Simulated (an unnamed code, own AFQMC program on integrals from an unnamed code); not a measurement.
**CH2Ge (singlet): quantum Monte Carlo beside coupled cluster at distance Ge1–C2 = 1.462 Å, cc-pVDZ**

Aim: compute CH2Ge (singlet) with auxiliary-field quantum Monte Carlo on the same integrals as coupled cluster, and set the energies side by side.

Computed with the unnamed code, Gaussian basis, and an in-house AFQMC program on its integrals; all values are calculated. Level: cc-pVDZ, frozen cores.

To be run: PBE (unrestricted); r2SCAN (unrestricted); PBE0 (unrestricted); B3LYP (unrestricted); wB97M-V (unrestricted); B2PLYP (unrestricted); CCSD(T) on RHF; CCSDT(Q) on RHF; Phaseless AFQMC, CISD trial on RHF; Free-projection AFQMC, CISD trial on RHF; UHF; CCSD(T) on UHF; CCSDT(Q) on UHF; Phaseless AFQMC, CISD trial on UHF; Phaseless AFQMC, single-determinant trial on UHF; Free-projection AFQMC, CISD trial on UHF.

4 further runs of the same task are left out: 4 that didn't finish. Runs told in other sessions of the task aren't counted.

### 1 What is computed

The geometry derives from a PBE0/def2-TZVP stationary point (not a proven minimum). One bond is set to the value named and the two fragments are kept rigid. No spin-orbit coupling is included. The filled d shell of Ge may be among the frozen orbitals whatever the setting's name suggests.

4 atoms, charge 0, spin multiplicity 1.

Atoms are counted from 1 here; the program's logs count them from 0.

Bond lengths: Ge1–C2 1.462 Å, Ge1–H3 1.529 Å, Ge1–H4 1.529 Å. Angles: C2–Ge1–H3 122.3°, C2–Ge1–H4 122.3°, H3–Ge1–H4 115.5°.

### 2 PBE (unrestricted)

Input file in.yaml:

```yaml
crystal:
  periodic: [false, false, false]
  atoms:
    - {symbol: Ge, position_ang: [0.000000, 0.000000, 0.183628]}
    - {symbol: C, position_ang: [0.000000, 0.000000, -1.278372]}
    - {symbol: H, position_ang: [0.000000, 1.293054, 0.999780]}
    - {symbol: H, position_ang: [0.000000, -1.293054, 0.999780]}
basis:
  gaussian: {orbitals: cc-pVDZ}
magnetization: {spin_polarized: true, initial_magnetization: 0}
hamiltonian: {xc: {name: PBE}}
output: {orbitals: {seedname: orbitals}}
```

Started as:

```bash
> dft run in.yaml --threads 1 --pin off --events-out ev --progress --plain --max-ram 1382MiB
```

The program printed:

```text
Functional definition: PBE
  name "PBE"
  cite "Perdew, Burke & Ernzerhof, Phys. Rev. Lett. 77, 3865 (1996) doi:10.1103/PhysRevLett.77.3865"
  parent pbe
  parameter kappa = 0.804
  parameter beta = 0.06672455060314922
  exchange = pbe_x(kappa = kappa, mu = beta*pi^2/3)
  correlation = pbe_c(beta = beta)
671 factors; their error is unknown
mean field evaluation 1: about -57558.1218 eV, gradient 4.1e1 eV
mean field evaluation 2: about -57478.8957 eV, gradient 8.1e1 eV
mean field evaluation 4: about -57567.1034 eV, gradient 7.4e0 eV
mean field evaluation 8: about -57567.4290 eV, gradient 1.9e-1 eV
mean field evaluation 16: about -57567.4192 eV, gradient 3.0e-5 eV
mean field evaluation 32: about -57567.4192 eV, gradient 2.9e-2 eV
mean field evaluation 64: about -57566.2956 eV, gradient 9.4e-1 eV
mean field -57567.73730691 eV, -2115.5753252153 hartree, gradient 2.9e-5 eV, S^2 0.702844; 11 other end points of the search recorded, 0 dependent functions left out
reference -57567.73733240 eV, -2115.5753261517 hartree; 20, 20 occupied and 31, 31 virtual orbitals, 671 factors
Total energy: -57567.73733240 eV, -2115.5753261517 hartree
```

Wall time 3.6 s (1 thread of Intel Xeon 6975P-C (Granite Rapids), shared host).

From the report: ⟨S²⟩ of the determinant 0.703 (pure singlet: 0.00). The determinant of PBE (⟨S²⟩ 0.70) is far from a pure spin state, so its energy mixes those of several spin states; that is harmless only where they are near-degenerate.

### 3 r2SCAN (unrestricted)

in.yaml: that of step 2 with these lines changed.

```diff
@@ -10,3 +10,2 @@
 magnetization: {spin_polarized: true, initial_magnetization: 0}
-hamiltonian: {xc: {name: PBE}}
-output: {orbitals: {seedname: orbitals}}
+hamiltonian: {xc: {name: r2SCAN}}
```

Launched as before.

The program printed (excerpt; [...] marks lines left out):

```text
Functional definition: r2SCAN
  name "r2SCAN"
  cite "Furness, Kaplan, Ning, Perdew & Sun, J. Phys. Chem. Lett. 11, 8208 (2020) doi:10.1021/acs.jpclett.0c02405"
  cite "Furness, Kaplan, Ning, Perdew & Sun, J. Phys. Chem. Lett. 11, 9248 (2020) doi:10.1021/acs.jpclett.0c03077"
  parent r2scan
[...]
671 factors; their error is unknown
[...]
mean field -57577.00147356 eV, -2115.9157770600 hartree, gradient 1.9e-5 eV, S^2 0.792244; 11 other end points of the search recorded, 0 dependent functions left out
reference -57577.00148206 eV, -2115.9157773724 hartree; 20, 20 occupied and 31, 31 virtual orbitals, 671 factors
Total energy: -57577.00148206 eV, -2115.9157773724 hartree
```

Run time: 10 s. Hardware: 1 thread of Intel Xeon 6975P-C (Granite Rapids), shared host.

From the report: ⟨S²⟩ of the determinant 0.792 (pure singlet: 0.00). The determinant of r2SCAN (⟨S²⟩ 0.79) is far from a pure spin state, so its energy mixes those of several spin states; that is harmless only where they are near-degenerate.

### 4 PBE0 (unrestricted)

in.yaml: that of step 3 with these lines changed.

```diff
@@ -10,2 +10,3 @@
 magnetization: {spin_polarized: true, initial_magnetization: 0}
-hamiltonian: {xc: {name: r2SCAN}}
+hamiltonian: {xc: {name: PBE0}}
+output: {orbitals: {seedname: orbitals}}
```

Same command.

The program printed (excerpt; [...] marks lines left out):

```text
Functional definition: PBE0
  name "PBE0"
  cite "Adamo & Barone, J. Chem. Phys. 110, 6158 (1999) doi:10.1063/1.478522"
  cite "Perdew, Burke & Ernzerhof, Phys. Rev. Lett. 77, 3865 (1996) doi:10.1103/PhysRevLett.77.3865"
  parent pbe
[...]
547 factors; integrals over basis functions are off by at most 9.8e-4 eV
[...]
mean field -57569.32120740 eV, -2115.6335324844 hartree, gradient 2.7e-5 eV, S^2 0.746703; 5 other end points of the search recorded, 0 dependent functions left out
reference -57569.32122652 eV, -2115.6335331871 hartree; 20, 20 occupied and 31, 31 virtual orbitals, 547 factors
Total energy: -57569.32122652 eV, -2115.6335331871 hartree
```

Wall time 2.3 s (1 thread of Intel Xeon 6975P-C (Granite Rapids), shared host).

From the report: ⟨S²⟩ of the determinant 0.747 (pure singlet: 0.00). The determinant of PBE0 (⟨S²⟩ 0.75) is far from a pure spin state, so its energy mixes those of several spin states; that is harmless only where they are near-degenerate.

### 5 B3LYP (unrestricted)

in.yaml: that of step 4 with these lines changed.

```diff
@@ -10,3 +10,2 @@
 magnetization: {spin_polarized: true, initial_magnetization: 0}
-hamiltonian: {xc: {name: PBE0}}
-output: {orbitals: {seedname: orbitals}}
+hamiltonian: {xc: {name: B3LYP}}
```

Launched as before.

The program printed (excerpt; [...] marks lines left out):

```text
Functional definition: B3LYP
  name "B3LYP"
  cite "Stephens, Devlin, Chabalowski & Frisch, J. Phys. Chem. 98, 11623 (1994) doi:10.1021/j100096a001"
  cite "Becke, Phys. Rev. A 38, 3098 (1988) doi:10.1103/PhysRevA.38.3098"
  cite "Lee, Yang & Parr, Phys. Rev. B 37, 785 (1988) doi:10.1103/PhysRevB.37.785"
  cite "Vosko, Wilk & Nusair, Can. J. Phys. 58, 1200 (1980) doi:10.1139/p80-159"
[...]
547 factors; integrals over basis functions are off by at most 9.8e-4 eV
[...]
mean field -57579.13618065 eV, -2115.9942260986 hartree, gradient 2.5e-5 eV, S^2 0.682776; 5 other end points of the search recorded, 0 dependent functions left out
reference -57579.13636309 eV, -2115.9942328033 hartree; 20, 20 occupied and 31, 31 virtual orbitals, 547 factors
Total energy: -57579.13636309 eV, -2115.9942328033 hartree
```

Wall time 2.2 s (1 thread of Intel Xeon 6975P-C (Granite Rapids), shared host).

From the report: ⟨S²⟩ of the determinant 0.683 (pure singlet: 0.00). The determinant of B3LYP (⟨S²⟩ 0.68) is far from a pure spin state, so its energy mixes those of several spin states; that is harmless only where they are near-degenerate.

### 6 wB97M-V (unrestricted)

in.yaml: that of step 5 with these lines changed.

```diff
@@ -10,2 +10,3 @@
 magnetization: {spin_polarized: true, initial_magnetization: 0}
-hamiltonian: {xc: {name: B3LYP}}
+hamiltonian: {xc: {name: wB97M-V}}
+output: {orbitals: {seedname: orbitals}}
```

Same command.

The program printed (excerpt; [...] marks lines left out):

```text
Functional definition: wB97M-V
  name "wB97M-V"
  cite "Mardirossian & Head-Gordon, J. Chem. Phys. 144, 214110 (2016) doi:10.1063/1.4952647"
  cite "Becke, J. Chem. Phys. 107, 8554 (1997) doi:10.1063/1.475007"
  cite "Vydrov & Van Voorhis, J. Chem. Phys. 133, 244103 (2010) doi:10.1063/1.3521275"
  # Of w^i u^j: cxij and so on, Table III.
[...]
  gx(w, u) = 1 - cx + cx01*u + cx10*w
  gss(w, u) = css00 + css04*u^4 + css10*w + css20*w^2 + css43*w^4*u^3
  gos(w, u) = cos00 + cos10*w + (cos20 + cos21*u)*w^2 + (cos60 + cos61*u)*w^6
[...]
      + integral(e_c_pw_mod_opposite_spin*gos(b97_w_opposite, b97_u_opposite)) + vv10(b, c)
547 factors; integrals over basis functions are off by at most 9.8e-4 eV
161 factors; integrals over basis functions are off by at most 4.1e-6 eV
[...]
mean field -57573.96799257 eV, -2115.8042986897 hartree, gradient 7.5e-6 eV, S^2 0.507282; 5 other end points of the search recorded, 0 dependent functions left out
reference -57573.96802424 eV, -2115.8042998537 hartree; 20, 20 occupied and 31, 31 virtual orbitals, 547 factors
Total energy: -57573.96802424 eV, -2115.8042998537 hartree
```

Run time: 8 s. Hardware: 1 thread of Intel Xeon 6975P-C (Granite Rapids), shared host.

From the report: ⟨S²⟩ of the determinant 0.507 (pure singlet: 0.00). The determinant of wB97M-V (⟨S²⟩ 0.51) is far from a pure spin state, so its energy mixes those of several spin states; that is harmless only where they are near-degenerate.

### 7 B2PLYP (unrestricted)

in.yaml: that of step 6 with these lines changed.

```diff
@@ -10,3 +10,3 @@
 magnetization: {spin_polarized: true, initial_magnetization: 0}
-hamiltonian: {xc: {name: wB97M-V}}
-output: {orbitals: {seedname: orbitals}}
+hamiltonian: {xc: {name: B2PLYP}}
+correlation: {electrons: outside_noble_gas}
```

Launched as before.

The program printed (excerpt; [...] marks lines left out):

```text
Functional definition: B2PLYP
  name "B2PLYP"
  cite "Grimme, J. Chem. Phys. 124, 034108 (2006) doi:10.1063/1.2148954"
  cite "Becke, Phys. Rev. A 38, 3098 (1988) doi:10.1103/PhysRevA.38.3098"
  cite "Lee, Yang & Parr, Phys. Rev. B 37, 785 (1988) doi:10.1103/PhysRevB.37.785"
[...]
547 factors; integrals over basis functions are off by at most 9.8e-4 eV
[...]
mean field -57563.41091921 eV, -2115.4163333995 hartree, gradient 1.5e-6 eV, S^2 0.760571; 7 other end points of the search recorded, 0 dependent functions left out
15 core orbitals not correlated: weight in the atoms' cores, before any rotation towards them, 0.990 or more for the frozen orbitals, at most 0.008 for the correlated occupied ones
reference -57563.41103551 eV, -2115.4163376738 hartree; 5, 5 occupied and 31, 31 virtual orbitals, 547 factors
second order -6.04849390 eV of doubles, -0.00000000 eV of singles
Total energy: -57565.04412887 eV, -2115.4763527475 hartree
```

It took 2.6 s on 1 thread of Intel Xeon 6975P-C (Granite Rapids), shared host.

From the report: ⟨S²⟩ of the determinant 0.761 (pure singlet: 0.00). The determinant of B2PLYP (⟨S²⟩ 0.76) is far from a pure spin state, so its energy mixes those of several spin states; that is harmless only where they are near-degenerate.

### 8 CCSD(T) on RHF

in.yaml: that of step 7 with these lines changed.

```diff
@@ -9,4 +9,3 @@
   gaussian: {orbitals: cc-pVDZ}
-magnetization: {spin_polarized: true, initial_magnetization: 0}
-hamiltonian: {xc: {name: B2PLYP}}
-correlation: {electrons: outside_noble_gas}
+magnetization: {spin_polarized: false}
+correlation: {method: ccsd_t, electrons: outside_noble_gas, hamiltonian_folder: ham}
```

Same command.

The program printed (excerpt; [...] marks lines left out):

```text
Functional definition: HF
  name "HF"
  cite "Fock, Z. Phys. 61, 126 (1930) doi:10.1007/BF01340294"
  parent pbe
[...]
547 factors; integrals over basis functions are off by at most 9.8e-4 eV
[...]
mean field -57525.55737097 eV, -2114.0252411598 hartree, gradient 2.3e-6 eV, S^2 0.000000; 1 other end points of the search recorded, 0 dependent functions left out; unrestricted orbitals would lower it
determinant -57525.55737097 eV, -2114.0252411598 hartree, with singles and doubles -57531.68948356 eV, -2114.2505921412 hartree
determinant -57522.43091008 eV, -2113.9103458414 hartree, with singles and doubles -57528.65051485 eV, -2114.1389121008 hartree
15 core orbitals not correlated: weight in the atoms' cores, before any rotation towards them, 0.992 or more for the frozen orbitals, at most 0.006 for the correlated occupied ones
reference -57525.55737097 eV, -2114.0252411598 hartree; 5, 5 occupied and 31, 31 virtual orbitals, 547 factors
second order -5.05168388 eV of doubles, -0.00000000 eV of singles
cycle   1  -6.13354345 eV  change   -1.4e-3 eV  update   2.5e-3
[...]
cycle   9  -6.13666876 eV  change    2.1e-6 eV  update   2.4e-6
perturbative correction -0.23416362 eV, -0.0086053543 hartree
Total energy: -57531.92820334 eV, -2114.2593649314 hartree
```

It took 0.78 s on 1 thread of Intel Xeon 6975P-C (Granite Rapids), shared host.

From the report: correlation -6.3708 eV; T1 0.026; largest double amplitude 0.12.

This run also writes the integrals to the folder ham.

### 9 CCSDT(Q) on RHF

in.yaml: that of step 8 with these lines changed.

```diff
@@ -10,2 +10,2 @@
 magnetization: {spin_polarized: false}
-correlation: {method: ccsd_t, electrons: outside_noble_gas, hamiltonian_folder: ham}
+correlation: {method: ccsdt_q, electrons: outside_noble_gas}
```

Same command.

The program printed (excerpt; [...] marks lines left out):

```text
Functional definition: HF
  name "HF"
  cite "Fock, Z. Phys. 61, 126 (1930) doi:10.1007/BF01340294"
  parent pbe
[...]
1003 factors; integrals over basis functions are off by at most 1.9e-7 eV
[...]
mean field -57525.55763396 eV, -2114.0252508245 hartree, gradient 5.2e-6 eV, S^2 0.000000; 1 other end points of the search recorded, 0 dependent functions left out; unrestricted orbitals would lower it
[...]
determinant -57525.55763396 eV, -2114.0252508245 hartree, with singles and doubles -57531.68977306 eV, -2114.2506027801 hartree
determinant -57522.43122264 eV, -2113.9103573279 hartree, with singles and doubles -57528.65089194 eV, -2114.1389259586 hartree
15 core orbitals not correlated: weight in the atoms' cores, before any rotation towards them, 0.992 or more for the frozen orbitals, at most 0.006 for the correlated occupied ones
reference -57525.55763396 eV, -2114.0252508245 hartree; 5, 5 occupied and 31, 31 virtual orbitals, 1003 factors
second order -5.05173410 eV of doubles, -0.00000000 eV of singles
cycle   1  -5.71348448 eV  change   -6.6e-1 eV  update   9.6e-2
[...]
cycle  22  -6.41483758 eV  change    3.8e-7 eV  update   6.2e-7
perturbative correction -0.01953401 eV, -0.0007178615 hartree
Total energy: -57531.99200554 eV, -2114.2617096187 hartree
```

It took 3.1 s on 1 thread of Intel Xeon 6975P-C (Granite Rapids), shared host.

From the report: correlation -6.4344 eV; T1 0.028; largest double amplitude 0.17.

### 10 Phaseless AFQMC, CISD trial on RHF

It reads the integrals that the CCSD(T) run on this determinant wrote.

Started as:

```bash
> afqmc ham --method phaseless --trial cisd --walkers 70 --populations 1 --least-time 40 --time-step 0.005 --steps-per-block 50 --equilibration-blocks 28 --max-blocks 300 --target-error 0.00038 --factor-cut 1e-05 --seed 4502 --release-times 0.24,0.51,0.99,1.62,2.4 --release-step 0.03 --release-every 4 --taylor-order 6
```

The program printed:

```text
orbitals 36  electrons 5 5  factors 295 of 547
reference energy -2114.02524116 Eh
CCSD correlation -0.22551840 Eh in 13 cycles, weight of the determinant in the CISD state 0.8526
energy of the start -2114.250759 Eh
 block  time / (1/Eh)  mean weight  energy / Eh
     1     0.250  1.0003  -2114.247543
     2     0.500  0.9991  -2114.248964
     3     0.750  0.9990  -2114.250834
     4     1.000  1.0018  -2114.251390
     5     1.250  1.0000  -2114.251823
     6     1.500  1.0001  -2114.256849
     7     1.750  1.0005  -2114.255680
     8     2.000  1.0021  -2114.255806
     9     2.250  1.0017  -2114.258416
    10     2.500  0.9999  -2114.264254
    17     4.250  0.9991  -2114.264546
    25     6.250  0.9995  -2114.266777
    33     8.250  0.9990  -2114.266243
    41    10.250  0.9999  -2114.259905
    49    12.250  1.0003  -2114.262970
    57    14.250  0.9979  -2114.256521
    65    16.250  0.9996  -2114.262692
    73    18.250  1.0013  -2114.254889
    81    20.250  0.9988  -2114.257767
    89    22.250  0.9981  -2114.260998
    97    24.250  0.9998  -2114.259035
   105    26.250  1.0002  -2114.271903
   113    28.250  0.9988  -2114.265637
   121    30.250  1.0004  -2114.266101
   129    32.250  1.0016  -2114.268585
   137    34.250  1.0017  -2114.257838
   145    36.250  1.0005  -2114.254506
   153    38.250  1.0007  -2114.266579
   161    40.250  0.9983  -2114.268717
   169    42.250  0.9996  -2114.255088
   177    44.250  1.0025  -2114.261945
   185    46.250  0.9993  -2114.255582
   193    48.250  1.0016  -2114.256572
   201    50.250  0.9990  -2114.262228
   209    52.250  1.0010  -2114.262139
   217    54.250  0.9994  -2114.269131
   225    56.250  1.0004  -2114.266145
   233    58.250  1.0000  -2114.278270
   241    60.250  1.0015  -2114.258955
   249    62.250  0.9997  -2114.265366
   257    64.250  0.9997  -2114.254081
   265    66.250  0.9989  -2114.259832
   273    68.250  1.0013  -2114.256570
   281    70.250  1.0025  -2114.265440
   289    72.250  1.0001  -2114.261587
   297    74.250  1.0004  -2114.263965
   305    76.250  0.9996  -2114.252730
   313    78.250  0.9983  -2114.263772
   321    80.250  1.0000  -2114.273357
blocks merged  error / Eh  count
     1  0.000284  300
     2  0.000354  150
     4  0.000396  75
     8  0.000412  37
    16  0.000520  18
    32  0.000660  9
released: time / (1/Eh)  energy / Eh  error  mean overlap
  0.24  -2114.262574  0.000624  1.0015
  0.51  -2114.262059  0.000674  1.0083
  0.99  -2114.261553  0.000634  1.0137
  1.62  -2114.262187  0.000723  0.9971
  2.40  -2114.262444  0.000708  0.9585
energy -2114.262085 +/- 0.000520 Eh
```

Energy -57532.0022 ± 0.0142 eV. The run doesn't count as converged. Caveats: constraint bias not in the error; error not settled. The error still grows with block length (0.0112 to 0.0180 eV), so the bar may be too small.

### 11 Free-projection AFQMC, CISD trial on RHF

It reads the integrals that the CCSD(T) run on this determinant wrote.

Started as:

```bash
> afqmc ham --method free --trial cisd --walkers 70 --time-step 0.03 --max-blocks 80 --target-error 0.00038 --factor-cut 1e-05 --seed 8624 --times 0,0.21,0.42,0.81,1.2,1.8,2.4,3 --taylor-order 8
```

The program printed:

```text
orbitals 36  electrons 5 5  factors 295 of 547
reference energy -2114.02524116 Eh
CCSD correlation -0.22551840 Eh in 13 cycles, weight of the determinant in the CISD state 0.8526
repeat  energy at the last time / Eh  error
    10  -2114.260103  0.001465
    20  -2114.261374  0.001241
    30  -2114.261441  0.000959
    40  -2114.261608  0.000825
    50  -2114.261220  0.000700
    60  -2114.261258  0.000614
    70  -2114.261172  0.000585
    80  -2114.260668  0.000569
time / (1/Eh)  energy / Eh  error  mean overlap
  0.00  -2114.250858  0.000311  1.1731
  0.21  -2114.255005  0.000301  1.1716
  0.42  -2114.257159  0.000309  1.1691
  0.81  -2114.259207  0.000278  1.1618
  1.20  -2114.260062  0.000315  1.1667
  1.80  -2114.260852  0.000378  1.1737
  2.40  -2114.260792  0.000455  1.1692
  3.00  -2114.260668  0.000569  1.1938
energy -2114.260668 +/- 0.000569 Eh
```

Energy -57531.9637 ± 0.0155 eV. Caveats: remainder of the start not in the error.

### 12 UHF

in.yaml: that of step 9 with these lines changed.

```diff
@@ -9,3 +9,4 @@
   gaussian: {orbitals: cc-pVDZ}
-magnetization: {spin_polarized: false}
-correlation: {method: ccsdt_q, electrons: outside_noble_gas}
+magnetization: {spin_polarized: true, initial_magnetization: 0}
+hamiltonian: {xc: hf}
+output: {orbitals: {seedname: orbitals}}
```

Started as:

```bash
> dft run in.yaml --threads 1 --pin off --events-out ev --progress --plain --max-ram 1382MiB
```

The program printed:

```text
Functional definition: HF
  name "HF"
  cite "Fock, Z. Phys. 61, 126 (1930) doi:10.1007/BF01340294"
  parent pbe
  exchange = exact_x
  correlation = 0
547 factors; integrals over basis functions are off by at most 9.8e-4 eV
mean field evaluation 1: about -57523.3473 eV, gradient 1.6e1 eV
mean field evaluation 2: about -57523.3514 eV, gradient 1.6e1 eV
mean field evaluation 4: about -57525.4758 eV, gradient 1.9e0 eV
mean field evaluation 8: about -57525.5574 eV, gradient 1.3e-4 eV
mean field evaluation 16: about -57526.2699 eV, gradient 1.4e0 eV
mean field evaluation 32: about -57525.5526 eV, gradient 9.8e-4 eV
mean field evaluation 64: about -57526.2828 eV, gradient 1.9e-1 eV
mean field evaluation 96: about -57525.9516 eV, gradient 2.6e0 eV
mean field evaluation 128: about -57526.2886 eV, gradient 2.7e-5 eV
mean field -57526.28863678 eV, -2114.0521146828 hartree, gradient 2.7e-5 eV, S^2 0.846543; 6 other end points of the search recorded, 0 dependent functions left out
reference -57526.28863678 eV, -2114.0521146828 hartree; 20, 20 occupied and 31, 31 virtual orbitals, 547 factors
Total energy: -57526.28863678 eV, -2114.0521146828 hartree
```

It took 1.4 s on 1 thread of Intel Xeon 6975P-C (Granite Rapids), shared host.

From the report: ⟨S²⟩ of the determinant 0.847 (pure singlet: 0.00). The determinant of HF (⟨S²⟩ 0.85) is far from a pure spin state, so its energy mixes those of several spin states; that is harmless only where they are near-degenerate.

(Continued in part 2 of 2.)
